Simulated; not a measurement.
# FeCo3: how settings move the results, part 2 of 3

Aim, for FeCo3: sweep the smearing width on a coarse mesh.

DFT PBE, scalar-relativistic, plane waves, PAW. The steps go on from the part before.

### 4 Smearing width on a coarse mesh: Gaussian 0.05 eV

input.yaml reads:

```yaml
crystal:
  lattice:
    - [3.53570262, 0.0, 0.0]
    - [0.0, 3.53570262, 0.0]
    - [0.0, 0.0, 3.53570262]
  atoms:
    - { symbol: Fe, position: [0.0, 0.0, 0.0], spin: 2.88 }
    - { symbol: Co, position: [0.5, 0.5, 0.0], spin: 1.85 }
    - { symbol: Co, position: [0.5, 0.0, 0.5], spin: 1.85 }
    - { symbol: Co, position: [0.0, 0.5, 0.5], spin: 1.85 }
basis:
  ecutwfc: 420
kpoints:
  mp_grid: { grid: [6, 6, 6] }
hamiltonian:
  xc: pbe
scf:
  occupations: { method: gaussian, width: 0.05 }
output:
  forces: true
  stress: true
  eigenvalues: true
  populations: true
magnetization:
  spin_polarized: true
```

Launch:

```
$ dft run input.yaml --threads 1 --pin off --max-ram 2560MiB --backend cpu --events-out ev --progress --plain --runs-dir out
```

What it wrote:

```text
Warning: RAYON_NUM_THREADS=1 ignored (pool sized by the plan → 1); use --threads N
Engine: dft, aarch64-unknown-linux-gnu
Pseudopotentials: kind: paw
Pseudopotential: Fe, paw, valence charge 16, recommended cutoff 420 eV (normal), Fe.paw
Pseudopotential: Co, paw, valence charge 17, recommended cutoff 420 eV (normal), Co.paw
Functional definition: PBE
  parameter kappa = 0.804
  parameter beta = 0.06672455060314922
  exchange = pbe_x(kappa = kappa, mu = beta*pi^2/3)
  correlation = pbe_c(beta = beta)
Crystal: 4 atoms, lattice volume = 44.201 Å³
Basis set: ecut = 420 eV, 847 PW (Γ), exchange–correlation on 48×48×48 points (8 copies of the dense FFT grid, shifted against one another)
Bands: 46, of which v1, the nominal top of the filled ones, is band 34 counted from 1 (33 counted from 0)
Symmetry: 48 space group operations
Space group: Pm-3m (ITA 221), of the structure as read, at distance tolerance 3.5e-5 Å
Magnetic group: BNS 221.92 (UNI 1594), of the structure as read, at distance tolerance 3.5e-5 Å
k-points: 20 of 216
Non-local potential: Fe, projectors of the file, l = 0: 3, l = 1: 2, l = 2: 3, l = 3: 1
Non-local potential: Co, projectors of the file, l = 0: 3, l = 1: 2, l = 2: 3, l = 3: 1
PAW form: soft (Blöchl's): semilocal exchange-correlation on the pseudo side does not see the compensation charge
PAW one-centre angular grid: Fe, 590 points (default); XC on 64 Gauss nodes
PAW one-centre angular grid: Co, 590 points (default); XC on 64 Gauss nodes
Initial density: superposition of atomic densities (chi_scale 0.1, normalization cell)
Starting moments: Σ|m| = 8.43 μB on 4 of 4 sites
Initial wavefunctions: pseudopotential atomic-orbital guess
Functional: x = pbe(κ = 0.804, μ = 0.2195149727645171), c = pbe(β = 0.06672455060314922)
SCF iter   1: F=—  HF=-19857.856256 eV  |F-HF|=—  |Δ(HF+E_count)|=         —  Δρ=9.00e-2 (↑4.97e-2 ↓9.00e-2)  dr2=4.62e0  dr2_m=3.75e-1  M=7.651 μB ∫|m|=7.871 μB  β_m=0.30  ethr=3.10e-3  ⟨swp⟩=5.8  Hψ=6086  notcnv=0  defer=3
Mixer restart at iter 1: flushing history
preconditioner: auto → Kerker (q_TF=auto, 2.924 Å⁻¹)  [metal: Δε(μ)=0.010 eV  Ē_g=8.798 eV  σ=0.050 eV  W_gap=0.12  n_scr=18 (ndim 8)  ℏωp=33.0 eV  f_vac=0.000  D(μ)=4.45/eV (n_scr^D=56)]
spin=Collinear: Kerker preconditioning applied to the charge; magnetization (m = ρ↑ − ρ↓) channel mixes plain (no charge-response kernel on spin).
SCF iter   2: F=—  HF=-19856.421379 eV  |F-HF|=—  |Δ(HF+E_count)|=    1.43e0  Δρ=4.46e-2 (↑1.95e-2 ↓4.46e-2)  dr2=3.53e-1  dr2_m=3.71e-1  M=7.945 μB ∫|m|=8.235 μB  β_m=0.37  ethr=3.10e-3  ⟨swp⟩=2.3  Hψ=2975  notcnv=0  defer=182
SCF iter   3: F=—  HF=-19857.508764 eV  |F-HF|=—  |Δ(HF+E_count)|=    1.09e0  Δρ=2.20e-2 (↑2.20e-2 ↓1.58e-2)  dr2=4.34e-2  dr2_m=1.20e-1  M=7.861 μB ∫|m|=8.244 μB  β_m=0.56  ethr=5.27e-4  ⟨swp⟩=2.0  Hψ=2246  notcnv=0  defer=183
SCF iter   4: F=—  HF=-19858.579315 eV  |F-HF|=—  |Δ(HF+E_count)|=    1.07e0  Δρ=2.07e-2 (↑2.07e-2 ↓8.44e-3)  dr2=1.39e-1  dr2_m=4.36e-2  M=7.838 μB ∫|m|=8.294 μB  β_m=0.78  ethr=6.47e-5  ⟨swp⟩=2.3  Hψ=3615  notcnv=0  defer=183
SCF iter   5: F=—  HF=-19858.868384 eV  |F-HF|=—  |Δ(HF+E_count)|=   2.89e-1  Δρ=6.95e-3 (↑6.95e-3 ↓5.68e-3)  dr2=4.28e-2  dr2_m=1.39e-3  M=7.682 μB ∫|m|=8.208 μB  β_m=0.67  ethr=6.47e-5  ⟨swp⟩=2.2  Hψ=3646  notcnv=0  defer=183
SCF iter   6: F=—  HF=-19858.865496 eV  |F-HF|=—  |Δ(HF+E_count)|=   2.89e-3  Δρ=2.66e-3 (↑1.48e-3 ↓2.66e-3)  dr2=3.50e-3  dr2_m=9.76e-4  M=7.645 μB ∫|m|=8.177 μB  β_m=0.65  ethr=6.40e-5  ⟨swp⟩=2.2  Hψ=3178  notcnv=0  defer=183
SCF iter   7: F=—  HF=-19858.864597 eV  |F-HF|=—  |Δ(HF+E_count)|=   8.98e-4  Δρ=1.20e-3 (↑1.20e-3 ↓1.20e-3)  dr2=1.35e-3  dr2_m=7.03e-5  M=7.652 μB ∫|m|=8.184 μB  β_m=0.81  ethr=5.22e-6  ⟨swp⟩=2.2  Hψ=2642  notcnv=0  defer=183
SCF iter   8: F=—  HF=-19858.866402 eV  |F-HF|=—  |Δ(HF+E_count)|=   1.80e-3  Δρ=5.37e-4 (↑4.47e-4 ↓5.37e-4)  dr2=3.21e-4  dr2_m=2.40e-5  M=7.639 μB ∫|m|=8.179 μB  β_m=0.89  ethr=2.01e-6  ⟨swp⟩=2.0  Hψ=2619  notcnv=0  defer=183
SCF iter   9: F=—  HF=-19858.866405 eV  |F-HF|=—  |Δ(HF+E_count)|=   2.08e-6  Δρ=3.17e-4 (↑2.01e-4 ↓3.17e-4)  dr2=6.50e-5  dr2_m=5.92e-6  M=7.634 μB ∫|m|=8.176 μB  β_m=0.89  ethr=4.79e-7  ⟨swp⟩=2.1  Hψ=2453  notcnv=0  defer=183
SCF iter  10: F=—  HF=-19858.866416 eV  |F-HF|=—  |Δ(HF+E_count)|=   1.17e-5  Δρ=2.15e-4 (↑7.48e-5 ↓2.15e-4)  dr2=2.82e-5  dr2_m=2.25e-6  M=7.633 μB ∫|m|=8.175 μB  β_m=0.94  ethr=9.70e-8  ⟨swp⟩=1.4  Hψ=1902  notcnv=0  defer=183
SCF iter  11: F=—  HF=-19858.866417 eV  |F-HF|=—  |Δ(HF+E_count)|=   3.60e-7  Δρ=6.40e-5 (↑6.40e-5 ↓3.36e-5)  dr2=2.24e-6  dr2_m=1.21e-7  M=7.634 μB ∫|m|=8.175 μB  β_m=0.95  ethr=4.21e-8  ⟨swp⟩=2.2  Hψ=2388  notcnv=0  defer=183
SCF iter  12: F=—  HF=-19858.866416 eV  |F-HF|=—  |Δ(HF+E_count)|=   1.61e-7  Δρ=2.02e-5 (↑6.15e-6 ↓2.02e-5)  dr2=1.81e-7  dr2_m=2.69e-8  M=7.634 μB ∫|m|=8.175 μB  β_m=0.98  ethr=3.34e-9  ⟨swp⟩=2.2  Hψ=2664  notcnv=0  defer=183
SCF iter  13: F=—  HF=-19858.866416 eV  |F-HF|=—  |Δ(HF+E_count)|=  8.80e-10  Δρ=9.02e-6 (↑5.52e-6 ↓9.02e-6)  dr2=5.18e-8  dr2_m=2.15e-9  M=7.634 μB ∫|m|=8.175 μB  β_m=0.99  ethr=2.71e-10  ⟨swp⟩=1.3  Hψ=2074  notcnv=0  defer=183
SCF iter  14: F=-19858.866416 eV  HF=-19858.866416 eV  |F-HF|=3.67e-9  |Δ(HF+E_count)|=   7.69e-9  Δρ=3.08e-6 (↑1.49e-6 ↓3.08e-6)  dr2=4.97e-9  dr2_m=4.81e-10  M=7.634 μB ∫|m|=8.175 μB  ethr=7.74e-11  ⟨swp⟩=6.6  Hψ=6962  notcnv=0
SCF 1 converged in 14 iterations: F = -19858.866416 eV  dr2 = 4.97e-9
SCF converged after 14 iterations
Magnetization: 7.6338 μB (37.3169 up, 29.6831 down)
Absolute magnetization: 8.1770 μB (∫|ρ↑−ρ↓|, with the PAW one-centre terms)
Spin contamination: 0.1244 ħ² per cell (⟨S²⟩ above its minimum at these occupations)
Per-site moments (μB) at R_I (Å): [(2.662000642807668, 1.0312992107801802), (1.734206145272419, 1.0312992107801802), (1.73420614527242, 1.0312992107801802), (1.7342061452724191, 1.0312992107801802)]
Free energy (F): -19858.866416 eV
Harris-Foulkes:  -19858.866416 eV  (|F-HF|=3.67e-9)
Internal energy: -19858.862105 eV  (E = F + TS)
E sigma→0 (E₀):  -19858.864261 eV
Entropy (-TS):   -0.004312 eV (-1.078 meV/atom)
Fermi energy:    18.578862 eV
--- Per-component energies (eV) ---
  E_band       = -951.631577
  E_kinetic    = 1710.207641
  E_local      = -10614.784233  (includes V_loc(G=0)·N_el)
  E_nonlocal   = 1582.635975
  E_hartree    = 4451.557757
  E_xc         = -594.664857
  E_vxc        = -767.030687  (∫ρ·V_xc dr)
  E_paw        = -5912.768256  (= ΣΔE_a)
  E_vpaw       = -1765.784723  (= ΣTr[D̂ρ^β])
  E_aug_tail   = 0.001043  (compensation charges beyond the density's cutoff)
  E_ewald      = -10481.047173
  E_smearing   = -0.004312  (= −TS)
  E_closure    = -0.000000  (closes the sum)
  Σ components = -19858.866416   (vs F -19858.866416, Δ=0.00e0)
--- Forces (eV/Å), atoms counted from 1 ---
  atom   1  Fe    -0.00000000    -0.00000000    -0.00000000
  atom   2  Co     0.00000000    -0.00000000    -0.00000000
  atom   3  Co     0.00000000    -0.00000000     0.00000000
  atom   4  Co     0.00000000    -0.00000000     0.00000000
  max |Σ_I F_I| component: 4.14e-28 eV/Å
--- Stress (GPa, compression-positive) ---
        2.766232       0.000000       0.000000
        0.000000       2.766232       0.000000
        0.000000       0.000000       2.766232
  P = ⅓ Tr σ = 2.7662 GPa (27.662 kbar)
--- Band table (eV; the first three rows and the last of 40) ---
  k-point 0 ↑: bands = ["-77.4919", "-77.4414", "-77.4414", "-69.8180", "-40.8511", "-40.8511", "-40.8511", "-40.6666", "-40.6666", "-40.6666", "-40.6326", "-40.6326", "-40.6326", "-35.8578", "-35.8578", "-35.8578", "9.6201", "13.2587", "13.2587", "13.3572", "13.9951", "13.9951", "13.9951", "15.9688", "15.9688", "15.9688", "16.9512", "16.9512", "17.7167", "17.7850", "17.7850", "18.1154", "18.1154", "18.1154", "18.3263", "18.3263", "18.3263", "21.0454", "21.0454", "21.0454", "28.0645", "28.0645", "28.1573", "33.0302", "33.0302", "33.0302"]
  k-point 1 ↑: bands = ["-77.4890", "-77.4443", "-77.4413", "-69.8180", "-40.8443", "-40.8443", "-40.8393", "-40.6690", "-40.6690", "-40.6672", "-40.6452", "-40.6367", "-40.6367", "-35.8598", "-35.8582", "-35.8582", "9.9839", "13.3457", "13.4499", "13.5278", "14.1154", "14.1370", "14.1370", "15.8229", "16.0831", "16.0831", "16.8196", "17.0017", "17.4423", "17.4423", "17.5606", "17.6132", "17.7122", "18.0289", "18.0289", "18.1157", "18.3265", "19.5235", "22.0984", "22.0984", "28.1346", "28.1798", "30.1568", "31.6368", "31.6368", "32.0832"]
  k-point 2 ↑: bands = ["-77.4812", "-77.4520", "-77.4413", "-69.8180", "-40.8291", "-40.8291", "-40.8091", "-40.6771", "-40.6771", "-40.6769", "-40.6683", "-40.6432", "-40.6432", "-35.8638", "-35.8591", "-35.8591", "11.0133", "13.3010", "13.9046", "13.9815", "14.4519", "14.5647", "14.5647", "15.4358", "16.2743", "16.2743", "16.4167", "16.4167", "16.5052", "17.1101", "17.1693", "17.1740", "17.3248", "17.5169", "17.5169", "17.5612", "18.1164", "18.3270", "24.1216", "24.1216", "28.3547", "28.3710", "29.0607", "29.0607", "30.5590", "30.9128"]
  k-point 19 ↓: bands = ["-75.3355", "-75.3355", "-75.3355", "-66.7054", "-38.8602", "-38.7355", "-38.7355", "-38.7355", "-38.5782", "-38.5782", "-38.5423", "-38.5423", "-38.5423", "-32.8224", "-32.8224", "-32.8224", "14.4100", "14.4100", "14.4100", "14.5095", "17.5764", "17.5764", "17.5764", "17.7430", "17.7430", "17.7430", "17.8977", "17.8977", "18.1745", "18.3239", "18.3239", "18.3239", "19.8486", "19.8486", "19.8486", "20.2994", "20.2994", "20.2994", "20.4437", "20.4437", "25.8998", "25.8998", "25.8998", "26.1878", "39.3941", "39.3941"]
--- Löwdin populations: 4 sites ---
  site symbol       q [e]    m [muB]
     0     Fe     15.7803     2.7127
     1     Co     16.7681     1.7267
     2     Co     16.7681     1.7267
     3     Co     16.7681     1.7267
  spilling = 0.013663 (of n_electrons = 67.000000)
```

It took 8.3 s on 1 thread of Arm Neoverse V2, shared host; peak memory 0.42 GiB.

Result: -4964.7161 eV/atom at zero smearing, pressure 2.77 GPa and no gap on the mesh. Site moments in spheres: Fe +2.66, Co +1.73 (×3) μB; cell moment 7.63 μB.

### 5 Smearing width on a coarse mesh set to Gaussian 0.2 eV

input.yaml: that of step 4 with these lines changed.

```diff
@@ -17,3 +17,3 @@
 scf:
-  occupations: { method: gaussian, width: 0.05 }
+  occupations: { method: gaussian, width: 0.2 }
 output:
```

Launch:

```
$ dft run input.yaml --threads 1 --pin off --max-ram 2560MiB --backend cpu --events-out ev --progress --plain --runs-dir out
```

What it wrote:

```text
Warning: RAYON_NUM_THREADS=1 ignored (pool sized by the plan → 1); use --threads N
[... 9 set-up lines as earlier in the session ...]
Crystal: 4 atoms, lattice volume = 44.201 Å³
Basis set: ecut = 420 eV, 847 PW (Γ), exchange–correlation on 48×48×48 points (8 copies of the dense FFT grid, shifted against one another)
Bands: 46, of which v1, the nominal top of the filled ones, is band 34 counted from 1 (33 counted from 0)
[... 2 set-up lines as earlier in the session ...]
Magnetic group: BNS 221.92 (UNI 1594), of the structure as read, at distance tolerance 3.5e-5 Å
k-points: 20 of 216
[... 6 set-up lines as earlier in the session ...]
Starting moments: Σ|m| = 8.43 μB on 4 of 4 sites
[... 2 set-up lines as earlier in the session ...]
SCF iter   1: F=—  HF=-19857.908596 eV  |F-HF|=—  |Δ(HF+E_count)|=         —  Δρ=8.18e-2 (↑5.88e-2 ↓8.18e-2)  dr2=4.67e0  dr2_m=2.70e-1  M=7.407 μB ∫|m|=7.621 μB  β_m=0.30  ethr=3.10e-3  ⟨swp⟩=5.5  Hψ=5816  notcnv=0  defer=22
Mixer restart at iter 1: flushing history
preconditioner: auto → Kerker (q_TF=auto, 2.924 Å⁻¹)  [metal: Δε(μ)=0.022 eV  Ē_g=8.772 eV  σ=0.200 eV  W_gap=0.06  n_scr=18 (ndim 8)  ℏωp=33.0 eV  f_vac=0.000  D(μ)=5.87/eV (n_scr^D=80)]
spin=Collinear: Kerker preconditioning applied to the charge; magnetization (m = ρ↑ − ρ↓) channel mixes plain (no charge-response kernel on spin).
SCF iter   2: F=—  HF=-19856.445228 eV  |F-HF|=—  |Δ(HF+E_count)|=    1.46e0  Δρ=4.37e-2 (↑1.94e-2 ↓4.37e-2)  dr2=3.43e-1  dr2_m=3.58e-1  M=7.869 μB ∫|m|=8.149 μB  β_m=0.36  ethr=3.10e-3  ⟨swp⟩=2.3  Hψ=2996  notcnv=0  defer=166
SCF iter   3: F=—  HF=-19857.468827 eV  |F-HF|=—  |Δ(HF+E_count)|=    1.02e0  Δρ=2.22e-2 (↑2.22e-2 ↓1.67e-2)  dr2=4.12e-2  dr2_m=1.28e-1  M=7.788 μB ∫|m|=8.161 μB  β_m=0.55  ethr=5.11e-4  ⟨swp⟩=1.6  Hψ=2064  notcnv=0  defer=166
SCF iter   4: F=—  HF=-19858.536414 eV  |F-HF|=—  |Δ(HF+E_count)|=    1.07e0  Δρ=1.90e-2 (↑1.90e-2 ↓9.45e-3)  dr2=1.35e-1  dr2_m=3.39e-2  M=7.661 μB ∫|m|=8.114 μB  β_m=0.78  ethr=6.15e-5  ⟨swp⟩=2.2  Hψ=3263  notcnv=0  defer=164
SCF iter   5: F=—  HF=-19858.901324 eV  |F-HF|=—  |Δ(HF+E_count)|=   3.65e-1  Δρ=1.06e-2 (↑1.06e-2 ↓3.79e-3)  dr2=4.99e-2  dr2_m=7.72e-3  M=7.547 μB ∫|m|=8.055 μB  β_m=0.62  ethr=6.15e-5  ⟨swp⟩=2.0  Hψ=3591  notcnv=0  defer=170
SCF iter   6: F=—  HF=-19858.907078 eV  |F-HF|=—  |Δ(HF+E_count)|=   5.75e-3  Δρ=3.82e-3 (↑3.82e-3 ↓1.33e-3)  dr2=6.82e-3  dr2_m=1.48e-3  M=7.499 μB ∫|m|=8.018 μB  β_m=0.78  ethr=6.15e-5  ⟨swp⟩=2.0  Hψ=3175  notcnv=0  defer=174
SCF iter   7: F=—  HF=-19858.909401 eV  |F-HF|=—  |Δ(HF+E_count)|=   2.32e-3  Δρ=1.56e-3 (↑7.31e-4 ↓1.56e-3)  dr2=1.05e-3  dr2_m=2.71e-4  M=7.489 μB ∫|m|=8.019 μB  β_m=0.84  ethr=1.02e-5  ⟨swp⟩=2.2  Hψ=2677  notcnv=0  defer=174
SCF iter   8: F=—  HF=-19858.909559 eV  |F-HF|=—  |Δ(HF+E_count)|=   1.58e-4  Δρ=5.10e-4 (↑5.10e-4 ↓3.56e-4)  dr2=2.22e-4  dr2_m=1.86e-5  M=7.489 μB ∫|m|=8.023 μB  β_m=0.92  ethr=1.57e-6  ⟨swp⟩=2.1  Hψ=2623  notcnv=0  defer=174
SCF iter   9: F=—  HF=-19858.909542 eV  |F-HF|=—  |Δ(HF+E_count)|=   1.67e-5  Δρ=4.36e-4 (↑1.28e-4 ↓4.36e-4)  dr2=1.01e-4  dr2_m=1.34e-5  M=7.485 μB ∫|m|=8.019 μB  β_m=0.87  ethr=3.32e-7  ⟨swp⟩=2.0  Hψ=2509  notcnv=0  defer=175
SCF iter  10: F=—  HF=-19858.909544 eV  |F-HF|=—  |Δ(HF+E_count)|=   2.39e-6  Δρ=2.44e-4 (↑7.79e-5 ↓2.44e-4)  dr2=3.74e-5  dr2_m=3.12e-6  M=7.486 μB ∫|m|=8.020 μB  β_m=0.94  ethr=1.51e-7  ⟨swp⟩=1.2  Hψ=1879  notcnv=0  defer=174
SCF iter  11: F=—  HF=-19858.909543 eV  |F-HF|=—  |Δ(HF+E_count)|=   1.35e-6  Δρ=2.86e-5 (↑1.15e-5 ↓2.86e-5)  dr2=2.95e-7  dr2_m=8.22e-8  M=7.486 μB ∫|m|=8.020 μB  β_m=0.97  ethr=5.58e-8  ⟨swp⟩=1.6  Hψ=2174  notcnv=0  defer=174
SCF iter  12: F=—  HF=-19858.909543 eV  |F-HF|=—  |Δ(HF+E_count)|=   5.57e-8  Δρ=1.70e-5 (↑5.23e-6 ↓1.70e-5)  dr2=1.21e-7  dr2_m=2.11e-8  M=7.486 μB ∫|m|=8.020 μB  β_m=0.98  ethr=4.41e-10  ⟨swp⟩=2.1  Hψ=2863  notcnv=0  defer=174
SCF iter  13: F=—  HF=-19858.909543 eV  |F-HF|=—  |Δ(HF+E_count)|=  1.16e-10  Δρ=6.12e-6 (↑4.88e-6 ↓6.12e-6)  dr2=2.63e-8  dr2_m=5.40e-9  M=7.486 μB ∫|m|=8.021 μB  β_m=0.99  ethr=1.81e-10  ⟨swp⟩=1.9  Hψ=2290  notcnv=0  defer=174
SCF iter  14: F=-19858.909543 eV  HF=-19858.909543 eV  |F-HF|=1.41e-8  |Δ(HF+E_count)|=  5.86e-10  Δρ=4.74e-6 (↑1.43e-6 ↓4.74e-6)  dr2=1.51e-8  dr2_m=1.59e-9  M=7.486 μB ∫|m|=8.021 μB  ethr=3.93e-11  ⟨swp⟩=7.0  Hψ=7001  notcnv=0
SCF 1 converged in 14 iterations: F = -19858.909543 eV  dr2 = 1.51e-8
SCF converged after 14 iterations
Magnetization: 7.4862 μB (37.2431 up, 29.7569 down)
Absolute magnetization: 8.0222 μB (∫|ρ↑−ρ↓|, with the PAW one-centre terms)
Spin contamination: 0.1234 ħ² per cell (⟨S²⟩ above its minimum at these occupations)
Per-site moments (μB) at R_I (Å): [(2.630805883250487, 1.0312992107801802), (1.6946288410494021, 1.0312992107801802), (1.6946288410494004, 1.0312992107801802), (1.6946288410493997, 1.0312992107801802)]
Free energy (F): -19858.909543 eV
Harris-Foulkes:  -19858.909543 eV  (|F-HF|=1.41e-8)
Internal energy: -19858.815689 eV  (E = F + TS)
E sigma→0 (E₀):  -19858.862616 eV
Entropy (-TS):   -0.093854 eV (-23.463 meV/atom)
Fermi energy:    18.563544 eV
--- Per-component energies (eV) ---
  E_band       = -951.318429
  E_kinetic    = 1710.386140
  E_local      = -10615.289775  (includes V_loc(G=0)·N_el)
  E_nonlocal   = 1582.616424
  E_hartree    = 4451.928702
  E_xc         = -594.649028
  E_vxc        = -767.012089  (∫ρ·V_xc dr)
  E_paw        = -5912.762021  (= ΣΔE_a)
  E_vpaw       = -1765.876906  (= ΣTr[D̂ρ^β])
  E_aug_tail   = 0.001042  (compensation charges beyond the density's cutoff)
  E_ewald      = -10481.047173
  E_smearing   = -0.093854  (= −TS)
  E_closure    = -0.000000  (closes the sum)
  Σ components = -19858.909543   (vs F -19858.909543, Δ=0.00e0)
--- Forces (eV/Å), atoms counted from 1 ---
  atom   1  Fe    -0.00000000    -0.00000000     0.00000000
  atom   2  Co     0.00000000    -0.00000000     0.00000000
  atom   3  Co     0.00000000    -0.00000000    -0.00000000
  atom   4  Co     0.00000000    -0.00000000    -0.00000000
  max |Σ_I F_I| component: 1.24e-28 eV/Å
--- Stress (GPa, compression-positive) ---
        2.139981       0.000000       0.000000
        0.000000       2.139981       0.000000
        0.000000       0.000000       2.139981
  P = ⅓ Tr σ = 2.1400 GPa (21.400 kbar)
--- Band table (eV; the first three rows and the last of 40) ---
  k-point 0 ↑: bands = ["-77.4596", "-77.4091", "-77.4091", "-69.8178", "-40.8118", "-40.8118", "-40.8118", "-40.6434", "-40.6434", "-40.6434", "-40.6011", "-40.6011", "-40.6011", "-35.8573", "-35.8573", "-35.8573", "9.6219", "13.2682", "13.2682", "13.4065", "14.0045", "14.0045", "14.0045", "15.9814", "15.9814", "15.9814", "16.9881", "16.9881", "17.7365", "17.8234", "17.8234", "18.1320", "18.1320", "18.1320", "18.3387", "18.3387", "18.3387", "21.0453", "21.0453", "21.0453", "28.0724", "28.0724", "28.1902", "33.0297", "33.0297", "33.0297"]
  k-point 1 ↑: bands = ["-77.4567", "-77.4120", "-77.4090", "-69.8178", "-40.8046", "-40.8046", "-40.7993", "-40.6458", "-40.6458", "-40.6440", "-40.6143", "-40.6056", "-40.6056", "-35.8593", "-35.8578", "-35.8578", "9.9857", "13.3594", "13.4593", "13.5727", "14.1250", "14.1464", "14.1464", "15.8352", "16.0957", "16.0957", "16.8559", "17.0395", "17.4549", "17.4549", "17.5832", "17.6509", "17.7470", "18.0425", "18.0425", "18.1324", "18.3389", "19.5282", "22.1008", "22.1008", "28.1420", "28.2038", "30.1700", "31.6401", "31.6401", "32.0843"]
  k-point 2 ↑: bands = ["-77.4489", "-77.4197", "-77.4090", "-69.8178", "-40.7882", "-40.7882", "-40.7666", "-40.6538", "-40.6538", "-40.6486", "-40.6452", "-40.6134", "-40.6134", "-35.8633", "-35.8586", "-35.8586", "11.0155", "13.3152", "13.9131", "14.0221", "14.4619", "14.5741", "14.5741", "15.4475", "16.2839", "16.2839", "16.4308", "16.4308", "16.5393", "17.1566", "17.1891", "17.2143", "17.3341", "17.5305", "17.5305", "17.5910", "18.1330", "18.3394", "24.1254", "24.1254", "28.3764", "28.3797", "29.0644", "29.0644", "30.5631", "30.9220"]
  k-point 19 ↓: bands = ["-75.3519", "-75.3519", "-75.3519", "-66.7417", "-38.8690", "-38.7551", "-38.7551", "-38.7551", "-38.5871", "-38.5871", "-38.5621", "-38.5621", "-38.5621", "-32.8577", "-32.8577", "-32.8577", "14.4095", "14.4095", "14.4095", "14.4925", "17.5684", "17.5684", "17.5684", "17.7139", "17.7139", "17.7139", "17.8693", "17.8693", "18.1845", "18.3187", "18.3187", "18.3187", "19.8417", "19.8417", "19.8417", "20.2751", "20.2751", "20.2751", "20.4089", "20.4089", "25.8934", "25.8934", "25.8934", "26.1672", "39.3933", "39.3933"]
--- Löwdin populations: 4 sites ---
  site symbol       q [e]    m [muB]
     0     Fe     15.7818     2.6779
     1     Co     16.7694     1.6868
     2     Co     16.7694     1.6868
     3     Co     16.7694     1.6868
  spilling = 0.013583 (of n_electrons = 67.000000)
```

It took 8.7 s on 1 thread of Arm Neoverse V2, shared host; peak memory 0.42 GiB.

This run gives -4964.7157 eV/atom at zero smearing, pressure 2.14 GPa and no gap on the mesh. Site moments in spheres: Fe +2.63, Co +1.69 (×3) μB; cell moment 7.49 μB.

(Part 2 of 3 ends here.)
